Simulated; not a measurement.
# SiO2: altered inputs and their outcomes

Aim, for SiO2: alter the input in ways that users do by mistake, and trace each outcome to its cause.

Computed with an electronic-structure code (DFT PBE, scalar-relativistic, plane waves, PAW for the base; runs at other levels say so in their headings and inputs, unless a step's input says otherwise).

1 further run of the same task is left out (for a broken database entry). Runs told in other sessions of the task aren't counted.

**1. The system as given**

The structure is tetragonal, space group I-42d (No. 122). Conventional cell: a = 4.748 Å, b = 4.748 Å, c = 7.488 Å, α = 90.00°, β = 90.00°, γ = 90.00°. Si (site symmetry -4) is surrounded by 4 O at 1.62 Å. Around O (site symmetry 2) lie 2 Si at 1.62 Å.

Structure file:

```
CELL_PARAMETERS angstrom
-2.37405 2.37405 3.74400
2.37405 -2.37405 3.74400
2.37405 2.37405 -3.74400
ATOMIC_POSITIONS crystal
Si 0.00000 0.00000 0.00000
Si 0.75000 0.25000 0.50000
O 0.99838 0.62500 0.87338
O 0.37500 0.24838 0.37338
O 0.75162 0.12500 0.12662
O 0.87500 0.00162 0.62662
```

Source of the structure: the Crystallography Open Database. It is taken as it stands there.

**2. The base run, which the others are set against**

input.yaml

```yaml
crystal:
  lattice:
    - [-2.37405, 2.37405, 3.744]
    - [2.37405, -2.37405, 3.744]
    - [2.37405, 2.37405, -3.744]
  atoms:
    - { symbol: Si, position: [0.0, 0.0, 0.0] }
    - { symbol: Si, position: [0.75, 0.25, 0.5] }
    - { symbol: O, position: [0.99838, 0.625, 0.87338] }
    - { symbol: O, position: [0.375, 0.24838, 0.37338] }
    - { symbol: O, position: [0.75162, 0.125, 0.12662] }
    - { symbol: O, position: [0.875, 0.00162, 0.62662] }
basis:
  ecutwfc: 420
kpoints:
  mp_grid: { grid: [8, 8, 8] }
hamiltonian:
  xc: pbe
scf:
  occupations: { method: gaussian, width: 0.02 }
output:
  forces: true
  stress: true
  eigenvalues: true
  populations: true
  write_density: true
  write_potential: true
  elf: true
  volumetric_format: npy
```

Its results, from an earlier run: -591.3541 eV/atom at zero smearing, pressure 3.52 GPa, largest force 0.131 eV/Å, gap on the mesh 6.04 eV, in 6 SCF cycles and 15 s.


**3. Trial 1: the input is changed**

input.yaml: that of step 2 with these lines changed.

```diff
@@ -6,3 +6,3 @@
   atoms:
-    - { symbol: Si, position: [0.0, 0.0, 0.0] }
+    - { symbol: Si, position: [0.0, 0.0, 0.0], spin: 2.0 }
     - { symbol: Si, position: [0.75, 0.25, 0.5] }
@@ -25,5 +25,3 @@
   populations: true
-  write_density: true
-  write_potential: true
-  elf: true
-  volumetric_format: npy
+magnetization:
+  spin_polarized: false
```

Started as:

```console
$ dft run input.yaml --threads 1 --pin off --max-ram 2560MiB --backend cpu --events-out ev --progress --plain --runs-dir out
```

Log:

```text
Error: inconsistent input (magnetization.spin_polarized): false but per-atom `spin:`, `per_species`, `initial_magnetization`, `magnetic_field`, or `spin_locking` is set
```

Run time: 0.03 s. Hardware: 1 thread of Arm Neoverse V2, shared host; peak memory 0.029 GiB.

**Diagnosis.** The program refused the input before any cycle. The fault is starting moments without spin polarisation. Moments need two spin channels. The cure is the moments removed, as the crystal is non-magnetic.

**4. Trial 2: the input is changed**

input.yaml: that of step 2 with these lines changed.

```diff
@@ -13,3 +13,3 @@
 basis:
-  ecutwfc: 420
+  ecutwfc: 90
 kpoints:
@@ -20,2 +20,3 @@
   occupations: { method: gaussian, width: 0.02 }
+  max_iter: 59
 output:
@@ -24,6 +25 @@
   eigenvalues: true
-  populations: true
-  write_density: true
-  write_potential: true
-  elf: true
-  volumetric_format: npy
```

Started as:

```console
$ dft run input.yaml --threads 1 --pin off --max-ram 2560MiB --backend cpu --events-out ev --progress --plain --runs-dir out
```

Log, shortened:

```text
Warning: basis.ecutwfc = 90 eV is below the records' recommended 420 eV, and the density's cutoff is lower with it unless basis.ecutrho_ratio is high enough to keep the records' density cutoff: compare with a run at a higher cutoff
Warning: RAYON_NUM_THREADS=1 ignored (pool sized by the plan → 1); use --threads N
[...]
Pseudopotentials: kind: paw
Pseudopotential: Si, paw, valence charge 4, recommended cutoff 420 eV (normal), Si.paw
Pseudopotential: O, paw, valence charge 6, recommended cutoff 420 eV (normal), O.paw
Functional definition: PBE
[...]
Crystal: 6 atoms, lattice volume = 84.406 Å³
Basis set: ecut = 90 eV, 169 PW (Γ), exchange–correlation on 32×32×32 points (8 copies of the dense FFT grid, shifted against one another)
Bands: 22, of which v1, the nominal top of the filled ones, is band 16 counted from 1 (15 counted from 0)
Symmetry: 8 space group operations
Space group: I-42d (ITA 122), of the structure as read, at distance tolerance 4.4e-5 Å
k-points: 59 of 512 (time reversal used)
[...]
SCF iter   9: F=-3311.019322 eV  HF=-3311.019322 eV  |F-HF|=2.42e-9  |Δ(HF+E_count)|=   3.09e-7  Δρ=3.09e-6  dr2=6.06e-9  ethr=3.13e-10  ⟨swp⟩=10.2  Hψ=7254  notcnv=0
[...]
SCF converged after 9 iterations
Free energy (F): -3311.019322 eV
[...]
E sigma→0 (E₀):  -3311.019322 eV
Fermi energy:    5.570229 eV
[...]
--- Forces (eV/Å), atoms counted from 1 ---
  atom   1  Si    -0.00000000    -0.00000000     0.00000000
  atom   2  Si    -0.00000000     0.00000000     0.00000000
  atom   3  O     -0.00000000     7.45889145    -0.00000000
  atom   4  O      7.45889145     0.00000000     0.00000000
  atom   5  O     -0.00000000    -7.45889145     0.00000000
  atom   6  O     -7.45889145    -0.00000000     0.00000000
[...]
--- Stress (GPa, compression-positive) ---
       64.662526      -0.000000       0.000000
       -0.000000      64.662526       0.000000
       -0.000000       0.000000      58.192153
  P = ⅓ Tr σ = 62.5057 GPa (625.057 kbar)
--- Band table (eV; the first three rows and the last of 59) ---
  k-point 0: bands = ["-26.6089", "-26.0917", "-26.0917", "-26.0398", "-8.3243", "-4.4845", "-4.4845", "-3.8917", "-0.9913", "0.1440", "0.8764", "1.0754", "1.0754", "2.5773", "2.9611", "2.9611", "6.9291", "10.8961", "13.3199", "13.3199", "15.1419"]
[...]
```

It took 2.4 s on 1 thread of Arm Neoverse V2, shared host; peak memory 0.25 GiB.

Cause: The run ends without an error, yet its numbers are not those of the crystal and state that were meant. The fault is a cutoff far under the potentials' need. The plane waves can't represent the pseudo-wavefunctions. It gives an energy at zero smearing 39.52 eV per atom above the sound run's, a pressure of 62.5 GPa against 3.5, a largest force of 7.46 eV/Å against 0.13 and a gap of 2.72 eV against 6.04 eV. The cure is the recommended cutoff.

**5. Trial 3: an altered input**

input.yaml: that of step 2 with these lines changed.

```diff
@@ -13,3 +13,3 @@
 basis:
-  ecutwfc: 420
+  ecutwfc: 30
 kpoints:
@@ -20,2 +20,3 @@
   occupations: { method: gaussian, width: 0.02 }
+  max_iter: 63
 output:
@@ -24,6 +25 @@
   eigenvalues: true
-  populations: true
-  write_density: true
-  write_potential: true
-  elf: true
-  volumetric_format: npy
```

Started as:

```console
$ dft run input.yaml --threads 1 --pin off --max-ram 2560MiB --backend cpu --events-out ev --progress --plain --runs-dir out
```

Log, shortened:

```text
Warning: basis.ecutwfc = 30 eV is below the records' recommended 420 eV, and the density's cutoff is lower with it unless basis.ecutrho_ratio is high enough to keep the records' density cutoff: compare with a run at a higher cutoff
Warning: RAYON_NUM_THREADS=1 ignored (pool sized by the plan → 1); use --threads N
[...]
Pseudopotentials: kind: paw
Pseudopotential: Si, paw, valence charge 4, recommended cutoff 420 eV (normal), Si.paw
Pseudopotential: O, paw, valence charge 6, recommended cutoff 420 eV (normal), O.paw
Functional definition: PBE
[...]
Crystal: 6 atoms, lattice volume = 84.406 Å³
Basis set: ecut = 30 eV, 27 PW (Γ), exchange–correlation on 18×18×18 points (8 copies of the dense FFT grid, shifted against one another)
Bands: 22, of which v1, the nominal top of the filled ones, is band 16 counted from 1 (15 counted from 0)
Symmetry: 8 space group operations
Space group: I-42d (ITA 122), of the structure as read, at distance tolerance 4.4e-5 Å
k-points: 59 of 512 (time reversal used)
[...]
SCF iter   1: F=—  HF=-3225.163751 eV  |F-HF|=—  |Δ(HF+E_count)|=         —  Δρ=7.74e-1  dr2=5.27e2  ethr=1.77e-3  ⟨swp⟩=1.0  Hψ=1829  notcnv=0
[...]
SCF iter   8: F=-2843.818312 eV  HF=-2843.818312 eV  |F-HF|=1.99e-9  |Δ(HF+E_count)|=   1.37e-6  Δρ=1.50e-6  dr2=4.12e-9  ethr=3.13e-10  ⟨swp⟩=3.1  Hψ=4896  notcnv=0
[...]
SCF converged after 8 iterations
Free energy (F): -2843.818312 eV
[...]
E sigma→0 (E₀):  -2843.818240 eV
Entropy (-TS):   -0.000143 eV (-0.024 meV/atom)
Fermi energy:    16.749378 eV
[...]
--- Forces (eV/Å), atoms counted from 1 ---
  atom   1  Si     0.00000000    -0.00000000     0.00000000
  atom   2  Si     0.00000000     0.00000000     0.00000000
  atom   3  O     -0.00000000    48.96880408    -0.00000000
  atom   4  O     48.96880408     0.00000000    -0.00000000
  atom   5  O     -0.00000000   -48.96880408     0.00000000
  atom   6  O    -48.96880408     0.00000000    -0.00000000
[...]
--- Stress (GPa, compression-positive) ---
     -255.389701       0.000000       0.000000
        0.000000    -255.389701       0.000000
        0.000000       0.000000    -249.533136
  P = ⅓ Tr σ = -253.4375 GPa (-2534.375 kbar)
--- Band table (eV; the first three rows and the last of 59) ---
[... band rows left out ...]
[...]
```

Run time: 1 s. Hardware: 1 thread of Arm Neoverse V2, shared host; peak memory 0.23 GiB.

What went wrong: The run ends without an error, yet its numbers are not those of the crystal and state that were meant. The fault is a cutoff meant in rydberg typed as eV. A bare number is read in eV; 1 Ry is 13.606 eV. It gives an energy at zero smearing 117 eV per atom above the sound run's, a pressure of -253.4 GPa against 3.5, a largest force of 48.97 eV/Å against 0.13 and no gap against 6.04 eV. Remedy: a cutoff in eV, here the recommended one.

**6. Trial 4: the input is changed**

input.yaml: that of step 2 with these lines changed.

```diff
@@ -19,3 +19,3 @@
 scf:
-  occupations: { method: gaussian, width: 0.02 }
+  occupations: { method: fermi_dirac, width: 3.02 }
 output:
@@ -24,6 +24 @@
   eigenvalues: true
-  populations: true
-  write_density: true
-  write_potential: true
-  elf: true
-  volumetric_format: npy
```

Started as:

```console
$ dft run input.yaml --threads 1 --pin off --max-ram 2560MiB --backend cpu --events-out ev --progress --plain --runs-dir out
```

Log:

```text
Warning: RAYON_NUM_THREADS=1 ignored (pool sized by the plan → 1); use --threads N
band count auto-derived: 83 (N_el = 32.0; filled up to band 16; 22 by the electrons, moments and atoms)
Engine: dft, aarch64-unknown-linux-gnu
Pseudopotentials: kind: paw
Pseudopotential: Si, paw, valence charge 4, recommended cutoff 420 eV (normal), Si.paw
Pseudopotential: O, paw, valence charge 6, recommended cutoff 420 eV (normal), O.paw
Functional definition: PBE
  parameter kappa = 0.804
  parameter beta = 0.06672455060314922
  exchange = pbe_x(kappa = kappa, mu = beta*pi^2/3)
  correlation = pbe_c(beta = beta)
Crystal: 6 atoms, lattice volume = 84.406 Å³
Basis set: ecut = 420 eV, 1637 PW (Γ), exchange–correlation on 72×72×72 points (8 copies of the dense FFT grid, shifted against one another)
Bands: 83, of which v1, the nominal top of the filled ones, is band 16 counted from 1 (15 counted from 0)
Symmetry: 8 space group operations
Space group: I-42d (ITA 122), of the structure as read, at distance tolerance 4.4e-5 Å
k-points: 59 of 512 (time reversal used)
Non-local potential: Si, projectors of the file, l = 0: 2, l = 1: 2, l = 2: 2
Non-local potential: O, projectors of the file, l = 0: 2, l = 1: 2, l = 2: 1
PAW form: soft (Blöchl's): semilocal exchange-correlation on the pseudo side does not see the compensation charge
PAW one-centre angular grid: Si, 110 points (default); XC on 64 Gauss nodes
PAW one-centre angular grid: O, 110 points (default); XC on 64 Gauss nodes
Initial density: superposition of atomic densities (neutral atoms: chi_scale 0, normalization atom), corrected by the library's trained network
Initial wavefunctions: pseudopotential atomic-orbital guess
Functional: x = pbe(κ = 0.804, μ = 0.2195149727645171), c = pbe(β = 0.06672455060314922)
SCF iter   1: F=—  HF=-3563.360823 eV  |F-HF|=—  |Δ(HF+E_count)|=         —  Δρ=5.20e-2  dr2=2.48e0  ethr=1.77e-3  ⟨swp⟩=6.8  Hψ=24326  notcnv=0
preconditioner: auto → LDOS  [metal: Δε(μ)=6.044 eV  Ē_g=35.751 eV  σ=3.020 eV  W_gap=0.44  n_scr=14 (ndim 8)  ℏωp=22.9 eV  f_vac=0.207  D(μ)=1.37/eV (n_scr^D=10)  β→1.0]
SCF iter   2: F=—  HF=-3562.891395 eV  |F-HF|=—  |Δ(HF+E_count)|=   4.69e-1  Δρ=1.67e-2  dr2=1.23e-1  ethr=1.77e-3  ⟨swp⟩=2.3  Hψ=6966  notcnv=0
SCF iter   3: F=—  HF=-3562.887256 eV  |F-HF|=—  |Δ(HF+E_count)|=   4.14e-3  Δρ=5.33e-3  dr2=2.06e-2  ethr=3.83e-4  ⟨swp⟩=2.0  Hψ=5897  notcnv=0
SCF iter   4: F=—  HF=-3562.884341 eV  |F-HF|=—  |Δ(HF+E_count)|=   2.92e-3  Δρ=1.44e-3  dr2=1.95e-3  ethr=6.44e-5  ⟨swp⟩=1.0  Hψ=4897  notcnv=0
SCF iter   5: F=—  HF=-3562.884020 eV  |F-HF|=—  |Δ(HF+E_count)|=   3.21e-4  Δρ=2.63e-4  dr2=7.43e-5  ethr=6.10e-6  ⟨swp⟩=1.0  Hψ=4898  notcnv=0
SCF iter   6: F=—  HF=-3562.883988 eV  |F-HF|=—  |Δ(HF+E_count)|=   3.23e-5  Δρ=2.48e-5  dr2=4.31e-7  ethr=2.32e-7  ⟨swp⟩=1.9  Hψ=5491  notcnv=0
SCF iter   7: F=-3562.883988 eV  HF=-3562.883988 eV  |F-HF|=6.22e-9  |Δ(HF+E_count)|=   2.41e-8  Δρ=2.91e-6  dr2=3.50e-9  ethr=3.13e-10  ⟨swp⟩=11.4  Hψ=23011  notcnv=0
SCF 1 converged in 7 iterations: F = -3562.883988 eV  dr2 = 3.50e-9
SCF converged after 7 iterations
Free energy (F): -3562.883988 eV
Harris-Foulkes:  -3562.883988 eV  (|F-HF|=6.22e-9)
Internal energy: -3519.067910 eV  (E = F + TS)
E sigma→0 (E₀):  -3540.975949 eV
Entropy (-TS):   -43.816078 eV (-7302.680 meV/atom)
Fermi energy:    4.738991 eV
--- Per-component energies (eV) ---
  E_band       = -177.236151
  E_kinetic    = 814.595605
  E_local      = -2154.793661  (includes V_loc(G=0)·N_el)
  E_nonlocal   = 247.315432
  E_hartree    = 767.641510
  E_xc         = -404.399099
  E_vxc        = -468.719702  (∫ρ·V_xc dr)
  E_paw        = -1660.737501  (= ΣΔE_a)
  E_vpaw       = -150.927717  (= ΣTr[D̂ρ^β])
  E_aug_tail   = 0.010085  (compensation charges beyond the density's cutoff)
  E_ewald      = -1128.700283
  E_smearing   = -43.816078  (= −TS)
  E_closure    = 0.000000  (closes the sum)
  Σ components = -3562.883988   (vs F -3562.883988, Δ=0.00e0)
--- Forces (eV/Å), atoms counted from 1 ---
  atom   1  Si     0.00000000    -0.00000000     0.00000000
  atom   2  Si    -0.00000000     0.00000000     0.00000000
  atom   3  O     -0.00000000     2.52825491     0.00000000
  atom   4  O      2.52825491     0.00000000     0.00000000
  atom   5  O     -0.00000000    -2.52825491    -0.00000000
  atom   6  O     -2.52825491    -0.00000000    -0.00000000
  max |Σ_I F_I| component: 1.82e-18 eV/Å
--- Stress (GPa, compression-positive) ---
       41.983298      -0.000000       0.000000
       -0.000000      41.983298       0.000000
        0.000000       0.000000      43.103487
  P = ⅓ Tr σ = 42.3567 GPa (423.567 kbar)
--- Band table (eV; the first three rows and the last of 59) ---
  k-point 0: bands = ["-19.0060", "-17.0329", "-17.0136", "-17.0136", "-8.4286", "-5.0401", "-5.0401", "-4.8036", "-2.3584", "-1.9231", "-1.3370", "-1.3370", "-1.3039", "-1.0601", "-0.0773", "-0.0773", "6.4783", "9.3563", "11.9145", "11.9145", "11.9203", "12.2404", "12.2404", "14.3384", "14.4948", "14.5209", "15.3788", "16.4938", "16.7223", "16.7223", "17.8274", "18.7396", "19.0543", "22.1131", "22.1131", "23.9278", "24.1297", "24.7169", "24.7169", "26.3137", "26.7787", "26.9228", "27.9314", "28.0344", "28.0344", "28.2073", "29.8383", "29.8383", "30.1381", "30.3838", "30.3838", "31.6851", "31.6851", "32.4435", "33.0586", "34.3136", "34.8080", "34.8080", "35.0230", "35.9493", "36.5705", "36.5705", "37.5452", "37.6523", "38.0733", "39.0464", "39.3612", "39.7288", "39.7288", "39.7884", "39.7884", "40.0154", "40.3083", "44.4059", "44.4059", "44.6278", "45.6191", "45.6191", "46.5619", "47.3564", "48.0052", "48.0052", "49.0991"]
  k-point 1: bands = ["-18.9412", "-17.1086", "-17.0376", "-17.0227", "-8.2927", "-5.2018", "-4.9713", "-4.7045", "-2.4108", "-1.8665", "-1.5621", "-1.3618", "-1.3238", "-0.9491", "-0.1064", "-0.1027", "6.8267", "9.5931", "11.3020", "11.8229", "11.9805", "12.0139", "12.6831", "13.7284", "14.4549", "14.5054", "15.5411", "16.2199", "17.1121", "17.2683", "17.8407", "18.9519", "19.5340", "21.2331", "22.3513", "22.9073", "23.9198", "24.3693", "25.5084", "26.3186", "26.3560", "26.5602", "27.7352", "28.1070", "28.3455", "28.8046", "29.3242", "30.1623", "30.3610", "30.4083", "30.8534", "30.9539", "32.4202", "32.7364", "33.1952", "33.6374", "34.3134", "34.8912", "35.2488", "35.2990", "35.5689", "37.1964", "37.8545", "38.0777", "38.6840", "38.9953", "39.0331", "39.4793", "40.0544", "41.1600", "41.1762", "41.4310", "41.9117", "42.9193", "44.3541", "44.4842", "45.0602", "45.0788", "45.3806", "46.4200", "47.6291", "47.7260", "48.1378"]
  k-point 2: bands = ["-18.7534", "-17.3610", "-17.0546", "-17.0445", "-7.9128", "-5.5649", "-4.7887", "-4.5520", "-2.5345", "-1.9408", "-1.7598", "-1.5467", "-1.2416", "-0.7866", "-0.1752", "-0.1716", "7.7202", "10.1996", "10.7596", "11.3404", "11.7966", "12.0692", "12.6419", "13.0554", "13.9890", "14.6703", "15.6772", "16.2849", "17.4094", "17.5133", "18.5038", "19.3005", "20.4543", "20.4594", "21.4498", "22.7210", "23.4928", "24.0744", "25.1396", "25.4662", "26.0271", "27.1991", "27.4094", "27.6989", "28.4618", "28.6327", "28.9652", "30.5506", "30.6161", "30.7438", "31.5919", "32.3068", "32.4265", "32.5810", "33.3502", "33.6223", "33.7642", "34.3177", "34.9729", "36.0716", "36.3253", "37.0304", "37.7389", "38.4352", "38.6987", "39.2611", "39.5627", "40.3046", "40.4580", "41.2007", "42.6077", "42.6522", "43.0846", "43.6085", "44.2282", "44.4970", "44.6517", "45.0311", "45.9919", "46.0195", "46.4210", "46.4275", "47.2608"]
  k-point 58: bands = ["-18.1378", "-18.1378", "-17.0431", "-17.0431", "-6.5181", "-6.5181", "-4.5046", "-4.5046", "-2.2303", "-2.2303", "-1.8287", "-1.8287", "-1.4798", "-1.4798", "-0.1838", "-0.1838", "9.4137", "9.4137", "10.1933", "10.1933", "12.6198", "12.6198", "14.0984", "14.0984", "14.3873", "14.3873", "15.3701", "15.3701", "18.1887", "18.1887", "18.2847", "18.2847", "20.5819", "20.5819", "20.8064", "20.8064", "23.4326", "23.4326", "23.6674", "23.6674", "26.8672", "26.8672", "27.2184", "27.2184", "29.5750", "29.5750", "29.9603", "29.9603", "30.9959", "30.9959", "32.4782", "32.4782", "33.7429", "33.7429", "33.9941", "33.9941", "34.8867", "34.8868", "35.5204", "35.5204", "35.6608", "35.6608", "38.4945", "38.4945", "40.0070", "40.0070", "40.4895", "40.4895", "42.2358", "42.2358", "42.3661", "42.3661", "42.5769", "42.5769", "42.7772", "42.7772", "43.9517", "43.9518", "44.2647", "44.2647", "45.9889", "45.9889", "49.1632"]
```

Run time: 37 s. Hardware: 1 thread of Arm Neoverse V2, shared host; peak memory 0.56 GiB.

Cause: The run finishes without an error. The fault is a smearing wider than the gap allows. The width is not small against the gap, so it moves electrons across it. It gives an energy at zero smearing 1.19 eV per atom above the sound run's, a pressure of 42.4 GPa against 3.5, a largest force of 2.53 eV/Å against 0.13 and a gap of 6.56 eV against 6.04 eV. Remedy: a narrow smearing or fixed occupations.

**7. Trial 5**

input.yaml: that of step 2 with these lines changed.

```diff
@@ -18,2 +18,3 @@
   xc: pbe
+  hubbard: { sites: [{ species: Fe, l: d, u_eff: 4.0 }] }
 scf:
@@ -24,6 +25 @@
   eigenvalues: true
-  populations: true
-  write_density: true
-  write_potential: true
-  elf: true
-  volumetric_format: npy
```

Started as:

```console
$ dft run input.yaml --threads 1 --pin off --max-ram 2560MiB --backend cpu --events-out ev --progress --plain --runs-dir out
```

Log:

```text
Error: inconsistent input (hamiltonian.hubbard.sites[].species, crystal.atoms): hamiltonian.hubbard: Fe is not a species of this cell
```

Wall time 0.08 s (1 thread of Arm Neoverse V2, shared host); peak memory 0.073 GiB.

Cause: The input was turned down. The fault is a Hubbard U on a species that isn't in the cell. The entry names no atom of the cell. Remedy: the entry removed.

(Part 1 of 2 ends here.)
